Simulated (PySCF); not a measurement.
# M06-2X/cc-pVDZ run of C8H6BF3Se (SMILES CC#CB1C=CC=C(C(F)(F)F)[Se]1)

Aim: the vertical singlet–triplet gap of C8H6BF3Se at M06-2X/cc-pVDZ, from 2 runs. The job is set up through a Python script.

The calculation is run with PySCF 2.14.0.

2 further runs of the same task are left out: 2 set aside as unsound or not needed.

## (1) The molecule

The species is C8H6BF3Se (19 atoms), meant as a singlet with charge 0. SMILES: `CC#CB1C=CC=C(C(F)(F)F)[Se]1`. Geometry: a GFN2-xTB relaxation, a rough one for these elements and not checked as a minimum.

Some bond lengths: C1–C2 1.443 Å, C2–C3 1.209 Å, C3–B4 1.501 Å, B4–C5 1.523 Å, C5–C6 1.360 Å, C6–C7 1.419 Å, C7–C8 1.357 Å, C8–C9 1.497 Å, C9–F10 1.342 Å, C9–F11 1.348 Å, C9–F12 1.342 Å, B4–Se13 1.927 Å, C8–Se13 1.864 Å, C1–H14 1.090 Å, C1–H15 1.090 Å, C1–H16 1.090 Å. Some angles: C1–C2–C3 179.8°, C2–C3–B4 179.1°, C3–B4–C5 122.2°, C3–B4–Se13 118.5°, C5–B4–Se13 119.3°, B4–C5–C6 125.5°, C5–C6–C7 125.0°, C6–C7–C8 125.4°, C7–C8–C9 118.9°, C7–C8–Se13 126.5°.

## (2) The energy at M06-2X/cc-pVDZ

File calc.py:

```python
# CC#CB1C=CC=C(C(F)(F)F)[Se]1
from pyscf import gto, dft

mol = gto.Mole()
mol.atom = '''
C       -4.691370       0.539980       0.007390
C       -3.265670       0.318170      -0.005360
C       -2.071410       0.132400      -0.011400
B       -0.592080      -0.120970      -0.016380
C       -0.009070      -1.527790      -0.007130
C        1.316260      -1.833670      -0.003080
C        2.371230      -0.884390      -0.009600
C        2.215590       0.463920      -0.031270
C        3.433200       1.334320       0.000980
F        4.453100       0.840000      -0.718430
F        3.908390       1.497310       1.251970
F        3.194080       2.567540      -0.470330
Se       0.600050       1.392940      -0.033100
H       -4.930800       1.477850      -0.493630
H       -5.044170       0.591640       1.037610
H       -5.204180      -0.277700      -0.499210
H       -0.692390      -2.369090      -0.000920
H        1.626540      -2.871230       0.006930
H        3.382720      -1.271230      -0.005040
'''
mol.verbose = 4
mol.max_memory = 9920
mol.basis = 'cc-pvdz'
mol.build()

calc0 = dft.RKS(mol)
calc0.xc = 'm06-2x'
calc0.grids.level = 4
calc0.conv_tol = 1e-10
calc0.kernel()
if not calc0.converged:
    calc0 = calc0.newton().run(calc0.mo_coeff, calc0.mo_occ)

e_final = calc0.e_tot
print('Final energy', e_final)
```

Started as:

```
$ OMP_NUM_THREADS=8 python calc.py
```

The log of the run:

```text
PySCF version 2.14.0

[INPUT] num. atoms = 19
[INPUT] num. electrons = 120
[INPUT] charge = 0
[INPUT] spin (= nelec alpha-beta = 2S) = 0
[INPUT] symmetry False subgroup None
[INPUT] Mole.unit = angstrom
[INPUT] Symbol           X                Y                Z      unit          X                Y                Z       unit  Magmom
[INPUT]  1 C     -4.691370000000   0.539980000000   0.007390000000 AA   -8.865404449001   1.020414312743   0.013965076061 Bohr   0.0
[INPUT]  2 C     -3.265670000000   0.318170000000  -0.005360000000 AA   -6.171221913208   0.601254161053  -0.010128932028 Bohr   0.0
[INPUT]  3 C     -2.071410000000   0.132400000000  -0.011400000000 AA   -3.914397591685   0.250199738892  -0.021542877820 Bohr   0.0
[INPUT]  4 B     -0.592080000000  -0.120970000000  -0.016380000000 AA   -1.118869043832  -0.228600169289  -0.030953713920 Bohr   0.0
[INPUT]  5 C     -0.009070000000  -1.527790000000  -0.007130000000 AA   -0.017139815950  -2.887104675849  -0.013473747268 Bohr   0.0
[INPUT]  6 C      1.316260000000  -1.833670000000  -0.003080000000 AA    2.487370908720  -3.465134102831  -0.005820356464 Bohr   0.0
[INPUT]  7 C      2.371230000000  -0.884390000000  -0.009600000000 AA    4.480975278352  -1.671254887304  -0.018141370796 Bohr   0.0
[INPUT]  8 C      2.215590000000   0.463920000000  -0.031270000000 AA    4.186858304325   0.876681743708  -0.059091735915 Bohr   0.0
[INPUT]  9 C      3.433200000000   1.334320000000   0.000980000000 AA    6.487807730857   2.521499362530   0.001851931602 Bohr   0.0
[INPUT] 10 F      4.453100000000   0.840000000000  -0.718430000000 AA    8.415139405301   1.587369944635  -1.357635939671 Bohr   0.0
[INPUT] 11 F      3.908390000000   1.497310000000   1.251970000000 AA    7.385786687989   2.829505823573   2.365880416172 Bohr   0.0
[INPUT] 12 F      3.194080000000   2.567540000000  -0.470330000000 AA    6.035936419951   4.851947413866  -0.888794888167 Bohr   0.0
[INPUT] 13 Se     0.600050000000   1.392940000000  -0.033100000000 AA    1.133930161045   2.632275107952  -0.062549934723 Bohr   0.0
[INPUT] 14 H     -4.930800000000   1.477850000000  -0.493630000000 AA   -9.317861575005   2.792731753188  -0.932825506869 Bohr   0.0
[INPUT] 15 H     -5.044170000000   0.591640000000   1.037610000000 AA   -9.532099825747   1.118037564338   1.960798724110 Bohr   0.0
[INPUT] 16 H     -5.204180000000  -0.277700000000  -0.499210000000 AA   -9.834474902939  -0.524776944792  -0.943370178644 Bohr   0.0
[INPUT] 17 H     -0.692390000000  -2.369090000000  -0.000920000000 AA   -1.308427471388  -4.476931264446  -0.001738548035 Bohr   0.0
[INPUT] 18 H      1.626540000000  -2.871230000000   0.006930000000 AA    3.073715130650  -5.425838340635   0.013095802043 Bohr   0.0
[INPUT] 19 H      3.382720000000  -1.271230000000  -0.005040000000 AA    6.392414356089  -2.402276541331  -0.009524219668 Bohr   0.0

nuclear repulsion = 1080.47769376766
number of shells = 84
number of NR pGTOs = 431
number of NR cGTOs = 225
basis = cc-pvdz
ecp = {}

******** <class 'pyscf.dft.rks.RKS'> ********
method = RKS
initial guess = minao
damping factor = 0
level_shift factor = 0
DIIS = <class 'pyscf.scf.diis.CDIIS'>
diis_start_cycle = 1
diis_space = 8
diis_damp = 0
SCF conv_tol = 1e-10
SCF conv_tol_grad = None
SCF max_cycles = 50
direct_scf = True
direct_scf_tol = 1e-13
XC library pyscf.dft.libxc version 7.0.0
    S. Lehtola, C. Steigemann, M. J.T. Oliveira, and M. A.L. Marques.,  SoftwareX 7, 1–5 (2018)
XC functionals = m06-2x
    Y. Zhao and D. G. Truhlar.,  Theor. Chem. Acc. 120, 215 (2008)
    Y. Zhao and D. G. Truhlar.,  Theor. Chem. Acc. 120, 215 (2008)
radial grids:
    Treutler-Ahlrichs [JCP 102, 346 (1995); DOI:10.1063/1.469408] (M4) radial grids

becke partition: Becke, JCP 88, 2547 (1988); DOI:10.1063/1.454033
pruning grids: <function nwchem_prune>
grids dens level: 4
symmetrized grids: False
atomic radii adjust function: <function treutler_atomic_radii_adjust>
small_rho_cutoff = 0
Set gradient conv threshold to 1e-05
Initial guess from minao.
tot grids = 467912
init E= -3036.01337861358
  HOMO = -0.268973220101899  LUMO = -0.120213668547223  gap/eV = 4.04795
cycle= 1 E= -3033.99012793518  delta_E= 2.02  |g|= 0.996  |ddm|= 4.87
  HOMO = -0.268372142709313  LUMO = -0.0722056607527879  gap/eV = 5.33796
cycle= 2 E= -3033.87682580323  delta_E= 0.113  |g|=  1.3  |ddm|= 1.68
  HOMO = -0.287159497922859  LUMO = -0.0569112716124378  gap/eV = 6.26537
cycle= 3 E= -3034.19034898066  delta_E= -0.314  |g|= 0.163  |ddm|= 0.986
  HOMO = -0.290170113183957  LUMO = -0.0553702512843177  gap/eV = 6.38923
cycle= 4 E= -3034.19572690404  delta_E= -0.00538  |g|= 0.0928  |ddm|= 0.213
  HOMO = -0.292342102286736  LUMO = -0.0566008142785535  gap/eV = 6.41485
cycle= 5 E= -3034.19790277093  delta_E= -0.00218  |g|= 0.0241  |ddm|= 0.0878
  HOMO = -0.291202116929104  LUMO = -0.0553081931185826  gap/eV = 6.41900
cycle= 6 E= -3034.19803111574  delta_E= -0.000128  |g|= 0.00757  |ddm|= 0.0262
  HOMO = -0.29121890140545  LUMO = -0.0553290140894305  gap/eV = 6.41889
cycle= 7 E= -3034.1980465357  delta_E= -1.54e-05  |g|= 0.00208  |ddm|= 0.00807
  HOMO = -0.291308520847736  LUMO = -0.0553036542493111  gap/eV = 6.42202
cycle= 8 E= -3034.19804818722  delta_E= -1.65e-06  |g|= 0.000552  |ddm|= 0.00316
  HOMO = -0.291299955254084  LUMO = -0.0552688029302617  gap/eV = 6.42273
cycle= 9 E= -3034.19804840627  delta_E= -2.19e-07  |g|= 0.000278  |ddm|= 0.00146
  HOMO = -0.291307832457762  LUMO = -0.0552714974869346  gap/eV = 6.42288
cycle= 10 E= -3034.1980484407  delta_E= -3.44e-08  |g|= 0.000118  |ddm|= 0.000491
  HOMO = -0.291308690787487  LUMO = -0.055260680243741  gap/eV = 6.42319
cycle= 11 E= -3034.19804844928  delta_E= -8.58e-09  |g|= 3.55e-05  |ddm|= 0.000282
  HOMO = -0.291309097711805  LUMO = -0.0552609947786902  gap/eV = 6.42320
cycle= 12 E= -3034.19804844973  delta_E= -4.56e-10  |g|= 2.11e-05  |ddm|= 6.47e-05
  HOMO = -0.291309015665508  LUMO = -0.0552607187569469  gap/eV = 6.42320
cycle= 13 E= -3034.19804844986  delta_E= -1.22e-10  |g|= 8.65e-06  |ddm|= 2.37e-05
  HOMO = -0.291309031336342  LUMO = -0.0552603737824127  gap/eV = 6.42321
cycle= 14 E= -3034.19804844988  delta_E= -2e-11  |g|= 2.63e-06  |ddm|= 1.52e-05
  HOMO = -0.291308915539612  LUMO = -0.055260295917388  gap/eV = 6.42321
Extra cycle  E= -3034.19804844987  delta_E= 7.28e-12  |g|= 4.34e-06  |ddm|= 5.69e-06
converged SCF energy = -3034.19804844987
Final energy -3034.198048449868
```

It took 31 s on 8 threads of Intel Xeon Platinum 8559C (Emerald Rapids), shared host; peak memory 3.3 GiB.

## (3) The triplet at the same level

File input.xyz:

```xyz
19
C8H6BF3Se
C     -4.691370     0.539980     0.007390
C     -3.265670     0.318170    -0.005360
C     -2.071410     0.132400    -0.011400
B     -0.592080    -0.120970    -0.016380
C     -0.009070    -1.527790    -0.007130
C      1.316260    -1.833670    -0.003080
C      2.371230    -0.884390    -0.009600
C      2.215590     0.463920    -0.031270
C      3.433200     1.334320     0.000980
F      4.453100     0.840000    -0.718430
F      3.908390     1.497310     1.251970
F      3.194080     2.567540    -0.470330
Se     0.600050     1.392940    -0.033100
H     -4.930800     1.477850    -0.493630
H     -5.044170     0.591640     1.037610
H     -5.204180    -0.277700    -0.499210
H     -0.692390    -2.369090    -0.000920
H      1.626540    -2.871230     0.006930
H      3.382720    -1.271230    -0.005040
```

File run.py:

```python
from pyscf import gto, dft

system = gto.M(
    atom='input.xyz',
    basis='cc-pvdz',
    verbose=3,
    spin=2,
    max_memory=9920,
)

mf = dft.UKS(system)
mf.xc = 'm06-2x'
mf.grids.level = 4
mf.conv_tol = 1e-10
mf.kernel()
if not mf.converged:
    mf = mf.newton().run(mf.mo_coeff, mf.mo_occ)

e_final = mf.e_tot
print(f'total energy: {e_final:.8f} hartree')
```

Started as:

```
$ OMP_NUM_THREADS=8 python run.py
```

The log of the run:

```text
WARN: HOMO -0.120213668547202 >= LUMO -0.268973220101886

WARN: HOMO -0.172266294218016 >= LUMO -0.17823338910133

WARN: HOMO -0.167581491278924 >= LUMO -0.168121842642928

converged SCF energy = -3034.08499670423  <S^2> = 2.0072957  2S+1 = 3.0048598
total energy: -3034.08499670 hartree
```

It took 94 s on 8 threads of Intel Xeon Platinum 8559C (Emerald Rapids), shared host; peak memory 3.3 GiB.

## (4) Outcome

Level: M06-2X/cc-pVDZ.

```
                                        quantity           value
                           singlet: total energy  -3034.19805 Eh
                          singlet: dipole moment          3.41 D
                            singlet: HOMO energy        -7.93 eV
                            singlet: LUMO energy        -1.50 eV
                          singlet: HOMO–LUMO gap         6.42 eV
                           triplet: total energy  -3034.08500 Eh
                          triplet: dipole moment          4.32 D
     triplet: HOMO energy (highest over α and β)        -4.99 eV
      triplet: LUMO energy (lowest over α and β)        -4.38 eV
                                   triplet: ⟨S²⟩           2.007
vertical energy of the triplet above the singlet        3.076 eV
```

At this shape the triplet lies 3.08 eV (297 kJ/mol) above the singlet.
